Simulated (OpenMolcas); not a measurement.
# Au⁴⁺ among point charges: CASSCF and CASPT2 levels and susceptibility, part 2 of 2

Aim: the splitting of the states of Au⁴⁺ in the field of 2 point charges, its lowest levels with spin-orbit coupling and its magnetic susceptibility.

OpenMolcas 26.06; ANO-RCC-VDZP, DKH2, active space 7 electrons in 5 orbitals (5d), orbitals: per spin and parity. Surroundings: 2 point charges of -2 e arranged as a linear pair (D∞h), 1.72 Å from the ion.

**6. CASPT2: IPEA 0.25, imaginary shift 0.1 (closed shells correlated: 5s 5p)**

Input file a.inp:

```
>>> COPY JOB001 $Project.JobIph
&CASPT2
Multistate=10 1 2 3 4 5 6 7 8 9 10
NoMult
Frozen=14 16
IPEA=0.25
Imaginary=0.1
MaxIter=60
WThr=0.0 0.3 0.05
PrWF=0.5
NoMix
>>> COPY JOB002 $Project.JobIph
&CASPT2
Multistate=40 1 2 3 4 5 6 7 8 9 10 11 12 13 14 15 16 17 18 19 20 21 22
23 24 25 26 27 28 29 30 31 32 33 34 35 36 37 38 39 40
NoMult
Frozen=14 16
IPEA=0.25
Imaginary=0.1
MaxIter=60
WThr=0.0 0.3 0.05
PrWF=0.5
NoMix
```

The log of the run:

```text
Orbital specifications:
      -----------------------

      Symmetry species                           1   2
                                                ag  au
      Frozen orbitals                           14  16
      Inactive orbitals                          1   3
      Active orbitals                            5   0
      Secondary orbitals                         7  13
      Deleted orbitals                           0   0
      Number of basis functions                 27  32
Type of calculation                        SS-CASPT2
      Fock operator                              state-specific
      IPEA shift                                 0.25
      Real shift                                 0.00
      Imaginary shift                            0.10
      The input orbitals will be transformed to quasi-canonical
Reference energy:      -18994.8942036843
      E2 (Non-variational):      -0.2185931950
      Shift correction:          -0.0001577202
      E2 (Variational):          -0.2187509152
      Total energy:          -18995.1129545995
      Residual norm:              0.0000009827
      Reference weight:           0.95341
      Contributions to the CASPT2 correlation energy
      Active & Virtual Only:         -0.1007483934
      One Inactive Excited:          -0.0863799903
      Two Inactive Excited:          -0.0314648113
Reference energy:      -18994.8631826932
      E2 (Non-variational):      -0.2125318236
      Shift correction:          -0.0001106154
      E2 (Variational):          -0.2126424390
      Total energy:          -18995.0758251321
      Residual norm:              0.0000000373
      Reference weight:           0.95695
      Contributions to the CASPT2 correlation energy
      Active & Virtual Only:         -0.0944059094
      One Inactive Excited:          -0.0889461982
      Two Inactive Excited:          -0.0291797159
::    CASPT2 Root  1     Total energy: -18995.11295460
::    CASPT2 Root  2     Total energy: -18995.07582513
::    CASPT2 Root  3     Total energy: -18995.07582706
::    CASPT2 Root  4     Total energy: -18995.05903723
::    CASPT2 Root  5     Total energy: -18995.05903723
::    CASPT2 Root  6     Total energy: -18995.04177928
::    CASPT2 Root  7     Total energy: -18995.04177125
::    CASPT2 Root  8     Total energy: -18994.97947568
::    CASPT2 Root  9     Total energy: -18994.92447645
::    CASPT2 Root 10     Total energy: -18994.92447643
Orbital specifications:
      -----------------------

      Symmetry species                           1   2
                                                ag  au
      Frozen orbitals                           14  16
      Inactive orbitals                          1   3
      Active orbitals                            5   0
      Secondary orbitals                         7  13
      Deleted orbitals                           0   0
      Number of basis functions                 27  32
Type of calculation                        SS-CASPT2
      Fock operator                              state-specific
      IPEA shift                                 0.25
      Real shift                                 0.00
      Imaginary shift                            0.10
      The input orbitals will be transformed to quasi-canonical
Reference energy:      -18994.8520937216
      E2 (Non-variational):      -0.2154865682
      Shift correction:          -0.0001012874
      E2 (Variational):          -0.2155878557
      Total energy:          -18995.0676815773
      Residual norm:              0.0000002678
      Reference weight:           0.95753
      Contributions to the CASPT2 correlation energy
      Active & Virtual Only:         -0.0971228208
      One Inactive Excited:          -0.0869321050
      Two Inactive Excited:          -0.0314316424
Reference energy:      -18994.8520937215
      E2 (Non-variational):      -0.2154865669
      Shift correction:          -0.0001012875
      E2 (Variational):          -0.2155878544
      Total energy:          -18995.0676815759
      Residual norm:              0.0000002678
      Reference weight:           0.95753
      Contributions to the CASPT2 correlation energy
      Active & Virtual Only:         -0.0971228225
      One Inactive Excited:          -0.0869321044
      Two Inactive Excited:          -0.0314316400
::    CASPT2 Root  1     Total energy: -18995.06768158
::    CASPT2 Root  2     Total energy: -18995.06768158
::    CASPT2 Root  3     Total energy: -18995.05456763
::    CASPT2 Root  4     Total energy: -18995.04113843
::    CASPT2 Root  5     Total energy: -18995.04117290
::    CASPT2 Root  6     Total energy: -18995.02345057
::    CASPT2 Root  7     Total energy: -18995.02345156
::    CASPT2 Root  8     Total energy: -18995.02502745
::    CASPT2 Root  9     Total energy: -18995.01547147
::    CASPT2 Root 10     Total energy: -18995.01547145
::    CASPT2 Root 11     Total energy: -18995.00133049
::    CASPT2 Root 12     Total energy: -18995.00132641
::    CASPT2 Root 13     Total energy: -18995.00486877
::    CASPT2 Root 14     Total energy: -18995.00486877
::    CASPT2 Root 15     Total energy: -18994.96799903
::    CASPT2 Root 16     Total energy: -18994.96799894
::    CASPT2 Root 17     Total energy: -18994.96714227
::    CASPT2 Root 18     Total energy: -18994.96717093
::    CASPT2 Root 19     Total energy: -18994.96312149
::    CASPT2 Root 20     Total energy: -18994.96317744
::    CASPT2 Root 21     Total energy: -18994.96099350
::    CASPT2 Root 22     Total energy: -18994.96099350
::    CASPT2 Root 23     Total energy: -18994.94802722
::    CASPT2 Root 24     Total energy: -18994.93168582
::    CASPT2 Root 25     Total energy: -18994.91157397
::    CASPT2 Root 26     Total energy: -18994.91160345
::    CASPT2 Root 27     Total energy: -18994.89224609
::    CASPT2 Root 28     Total energy: -18994.89221041
::    CASPT2 Root 29     Total energy: -18994.87896664
::    CASPT2 Root 30     Total energy: -18994.87896664
```

This run took 3.3 s in all on 1 thread of Arm Neoverse V2, shared host.

SS-CASPT2: lowest energy less the reference's lowest, -0.2188 hartree; reference weights 0.950 to 0.959.

States without spin-orbit coupling:

```
 state  degeneracy  E (cm-1)  free-ion L (%)
4Sigma           1         0          P (59)
  4Phi           2      8149         F (100)
   2Pi           2      9936          H (36)
   4Pi           2     11833          F (81)
2Sigma           1     12814          H (70)
4Delta           2     15622         F (100)
2Delta           2     15758          D (41)
2Sigma           1     19298          G (87)
2Delta           2     19644          G (51)
   2Pi           2     21395          G (64)
   2Pi           2     23722          P (53)
  2Phi           2     24499          G (63)
4Sigma           1     29295          F (59)
  2Phi           2     31814          H (51)
2Gamma           2     31999          G (72)
2Delta           2     32878          G (44)
   2Pi           2     33352          D (73)
2Sigma           1     36197          P (69)
2Sigma           1     39784          D (99)
   4Pi           2     41366          P (81)
2Gamma           2     44195          H (72)
2Delta           2     48444          F (51)
    2H           2     51354         H (100)
2Sigma           1     53658          F (61)
```

With spin-orbit coupling:

```json
{"E (cm-1)": "0", "Degeneracy": "2", "2S+1": "4", "g": "0.00 0.00 4.75"}
{"E (cm-1)": "1900", "Degeneracy": "2", "2S+1": "4", "g": "1.72 5.26 5.26"}
{"E (cm-1)": "5140", "Degeneracy": "2", "2S+1": "4", "g": "0.00 0.00 11.82"}
{"E (cm-1)": "7550", "Degeneracy": "2", "2S+1": "4", "g": "0.00 0.00 6.31"}
{"E (cm-1)": "7860", "Degeneracy": "2", "2S+1": "4", "g": "0.00 0.00 8.60"}
{"E (cm-1)": "11190", "Degeneracy": "2", "2S+1": "4", "g": "0.00 0.00 3.63"}
{"E (cm-1)": "13570", "Degeneracy": "2", "2S+1": "4", "g": "0.00 0.00 3.21"}
{"E (cm-1)": "14050", "Degeneracy": "2", "2S+1": "4", "g": "0.55 0.74 0.74"}
{"E (cm-1)": "16620", "Degeneracy": "2", "2S+1": "2", "g": "0.58 0.58 1.64"}
{"E (cm-1)": "17770", "Degeneracy": "2", "2S+1": "4", "g": "0.00 0.00 5.31"}
{"E (cm-1)": "19340", "Degeneracy": "2", "2S+1": "4", "g": "0.00 0.00 6.18"}
{"E (cm-1)": "19510", "Degeneracy": "2", "2S+1": "2", "g": "0.83 4.22 4.22"}
{"E (cm-1)": "19630", "Degeneracy": "2", "2S+1": "4", "g": "0.00 0.00 8.89"}
{"E (cm-1)": "19900", "Degeneracy": "2", "2S+1": "2", "g": "0.00 0.00 2.97"}
{"E (cm-1)": "22260", "Degeneracy": "2", "2S+1": "4", "g": "0.97 2.30 2.30"}
{"E (cm-1)": "24590", "Degeneracy": "2", "2S+1": "2", "g": "0.00 0.00 2.85"}
{"E (cm-1)": "24610", "Degeneracy": "2", "2S+1": "2", "g": "0.00 0.00 6.03"}
{"E (cm-1)": "25560", "Degeneracy": "2", "2S+1": "4", "g": "1.43 2.82 2.82"}
{"E (cm-1)": "25990", "Degeneracy": "2", "2S+1": "4", "g": "0.00 0.00 2.86"}
{"E (cm-1)": "28860", "Degeneracy": "2", "2S+1": "2", "g": "0.00 0.00 5.83"}
{"E (cm-1)": "29710", "Degeneracy": "2", "2S+1": "4", "g": "0.00 0.00 2.79"}
{"E (cm-1)": "29910", "Degeneracy": "2", "2S+1": "2", "g": "0.00 0.00 8.34"}
{"E (cm-1)": "30930", "Degeneracy": "2", "2S+1": "2", "g": "1.07 2.83 2.83"}
{"E (cm-1)": "33540", "Degeneracy": "2", "2S+1": "2", "g": "1.21 2.08 2.08"}
```

Powder χT (cm³ K/mol): 0.71 at 2 K, 0.71 at 5 K, 0.72 at 10 K, 0.73 at 20 K, 0.76 at 50 K, 0.81 at 100 K, 0.86 at 150 K, 0.91 at 200 K, 0.96 at 250 K, 1.01 at 300 K.

**7. The methods side by side**

A. CASSCF
B. SS-CASPT2, IPEA 0.25, imaginary shift 0.1 (closed shells correlated: 5s 5p)

```
method  ground state  first state of that spin (cm-1)  first gap with spin-orbit (cm-1)  χT at 300 K
     A        4Sigma                        4Phi 6808                            1983.4         1.00
     B        4Sigma                        4Phi 8149                            1901.4         1.01
```

**8. Outcome**

The summary covers parts 1 to 2.

```
                                            quantity                                                                        value
                                              method  SS-CASPT2, IPEA 0.25, imaginary shift 0.1 (closed shells correlated: 5s 5p)
                              spin-free ground state                                           4Sigma, 1-fold in its orbital part
first state of the same spin within the active space                                                            4Phi at 8150 cm⁻¹
                                        lowest level                                                 2-fold, g = 0.00, 0.00, 4.75
                                          next level                                                                  1901.4 cm⁻¹
                                         χT at 300 K                                                               1.01 cm³ K/mol
                           effective moment at 300 K                                                                      2.84 μB
```

Cost by method:

```
                                              method  time of its own steps  time with the reference
                                           A. CASSCF                  9.3 s                    9.3 s
B. SS-CASPT2, IPEA 0.25, imaginary shift 0.1, +5s 5p                  3.3 s                     13 s
```

Times are of one thread on a shared host.

The spin-free ground state (4Sigma) comes to 59 % from free-ion P terms and keeps the highest spin of the shell. χT at 300 K is 1.01, against 1.88 cm³ K/mol for the spin alone, so spin-orbit coupling lowers it. An active space of the d shell alone favours high spin; real ions in strong fields can be low spin. CASPT2 does not keep the components of a term degenerate, and the means are used. The field of point charges can differ much from that of real complexes. With metal d orbitals alone active, the gaps between spin states are rough; where two lie within a few thousand cm-1, their order is open. Point charges carry no covalency, so the field is a model and not that of real ligands.
